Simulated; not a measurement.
**Mg (hcp type): how the settings move a single-point run**

How sensitive is a single-point run of Mg (hcp type) to its settings? A reference run comes first, then one run with altered input.

Method: reference: DFT, PBEsol, all-electron LAPW, scalar-relativistic.

2 further runs of the same task are left out: 2 that didn't finish. Runs told in other sessions of the task aren't counted.

## Step 1: Starting point

The structure is hexagonal, space group P6_3/mmc (No. 194). Conventional cell: a = 2.686 Å, b = 2.686 Å, c = 4.324 Å, α = 90.00°, β = 90.00°, γ = 120.00°. Around Mg (site symmetry -6m2) lie 12 Mg at 2.66 to 2.69 Å.

As a file:

```xyz
2
Lattice="2.6861 0.0000 0.0000 -1.3431 2.3263 0.0000 0.0000 0.0000 4.3239" Properties=species:S:1:pos:R:3 pbc="T T T"
Mg    0.0000    1.5508    1.0810
Mg    1.3431    0.7754    3.2429
```

## Step 2: Baseline

Input file input.yaml:

```yaml
crystal:
  lattice:
    - [2.6861345168, 0.0, 0.0]
    - [-1.3430672584, 2.3262607295, 0.0]
    - [0.0, 0.0, 4.323923815]
  atoms:
    - { symbol: Mg, position: [0.3333333333, 0.6666666667, 0.25] }
    - { symbol: Mg, position: [0.6666666667, 0.3333333333, 0.75] }
kpoints:
  mp_grid: { grid: [15, 15, 8] }
scf:
  occupations: { method: fermi_dirac, width: 0.1 }
hamiltonian:
  xc: pbesol
  pseudopotentials: { kind: all_electron, lapw: { basis_error: 0.001 } }
output:
  forces: true
  stress: true
  eigenvalues: true
  populations: true
```

Run with:

```
dft run input.yaml --threads 1 --pin off --max-ram 2048MiB --backend cpu --events-out ev --progress --plain --runs-dir out
```

## Step 3: Changing settings: starting moments, spin_polarized true

input.yaml: that of step 2 with these lines changed.

```diff
@@ -6,4 +6,4 @@
   atoms:
-    - { symbol: Mg, position: [0.3333333333, 0.6666666667, 0.25] }
-    - { symbol: Mg, position: [0.6666666667, 0.3333333333, 0.75] }
+    - { symbol: Mg, position: [0.3333333333, 0.6666666667, 0.25], spin: 1.0 }
+    - { symbol: Mg, position: [0.6666666667, 0.3333333333, 0.75], spin: 2.0 }
 kpoints:
@@ -20 +20,3 @@
   populations: true
+magnetization:
+  spin_polarized: true
```

What does the calculation give? Wanted: for each run, ending; energy change; pressure; gap; force.

**Answer**, as computed:

```csv
run,ending,energy change,pressure (GPa),gap (eV),force (eV/Å),cycles,time
reference,converged,0,51.3,0.00,0.00,5,7.4 s
"1: starting moments, spin_polarized true",converged,0.0 meV/atom,51.3,0.00,0.00,16,55 s
```

Residual by cycle in the longest SCF loop of each run; runs are numbered as in the table. The quantity is the density residual dr2, in eV.

```csv
cycle,reference,run 1
1,0.0223,0.025
2,0.00987,0.0137
4,6.9e-6,7.6e-4
5,1.3e-8,3.3e-4
6,-,4.1e-5
8,-,2.7e-5
9,-,5.2e-6
11,-,4.2e-6
12,-,2.0e-9
13,-,4.2e-10
15,-,9.2e-13
16,-,2.4e-13
```

**Reading.** With the changed spin polarisation the energy stays within 0.5 meV/atom: no moment survives, so both runs end on the same non-magnetic state. The structure is not at rest: the sound run finds 51 GPa, so these are no properties of the relaxed crystal. 

**Sources of the measured values.**

Magnesium, hexagonal close-packed (P6₃/mmc)

Q: What is the spacing of the hexagonal planes?
A: STEM fringes in the Mg layers of a Mg/Co multilayer give c/2 = 0.26 ± 0.01 nm, matching bulk Mg [3]. This agrees with the hexagonal close-packed structure but is too coarse to test a computed c.

Q: How stiff is it?
A: Nanoindentation of a diamond-polished polycrystal gives a Young modulus of 38 ± 2 GPa [2], below the usual 45 GPa or so.

Q: How well does it conduct?
A: At room temperature, a film on glass has a resistivity of 5.69 ± 0.06 μΩ cm, above the usual 4.4 μΩ cm or so, probably because of surface oxide or impurities [1]. Phonons and defects supply all of this, so a static, perfect crystal would show none.

Q: What do core-level spectra show?
A: XPS of an argon-sputtered film puts Mg 2p at 48.7 eV [6], a doubtful value about 1 eV below the usual one. In ball-milled Mg(B₃H₈)₂–MgH₂, a small, broad X-ray absorption peak near 1300 eV is assigned to metallic Mg at the surface [5].

Q: How does its deposition compare with sodium's?
A: In tetrahydrofuran, cyclic voltammetry places Mg deposition 0.57 V above that of Na [4], which is not a difference of standard potentials.

Sources

[1] "The highly tunable Mg-Ni-H switchable mirror system" (2005, arXiv:cond-mat/0503147)
[2] "Enhancing Magnesium Bioactivity for Biomedical Applications: Effects of Laser Texturing and Sandblasting on Surface Properties" (2024, doi:10.3390/ma17204978)
[3] "Investigation of the thermal stability of Mg/Co periodic multilayers for EUV applications" (2011, arXiv:1112.1292)
[4] "Magnesium-Sodium Hybrid Battery With High Voltage, Capacity and Cyclability" (2018, doi:10.3389/fchem.2018.00611)
[5] "Thermal Conversion of Unsolvated Mg(B3H8)2 to BH4– in the Presence of MgH2" (2021, doi:10.1021/acsaem.1c00159)
[6] "Destabilized Passivation Layer on Magnesium-Based Intermetallics as Potential Anode Active Materials for Magnesium Ion Batteries" (2019, doi:10.3389/fchem.2019.00007)

Of two timed runs behind this (inputs of 2 atoms), the shorter took 7.4 s of wall time and the longer 55 s, on one thread of Arm Neoverse V2. The hosts were shared with other jobs. The program was a development build.
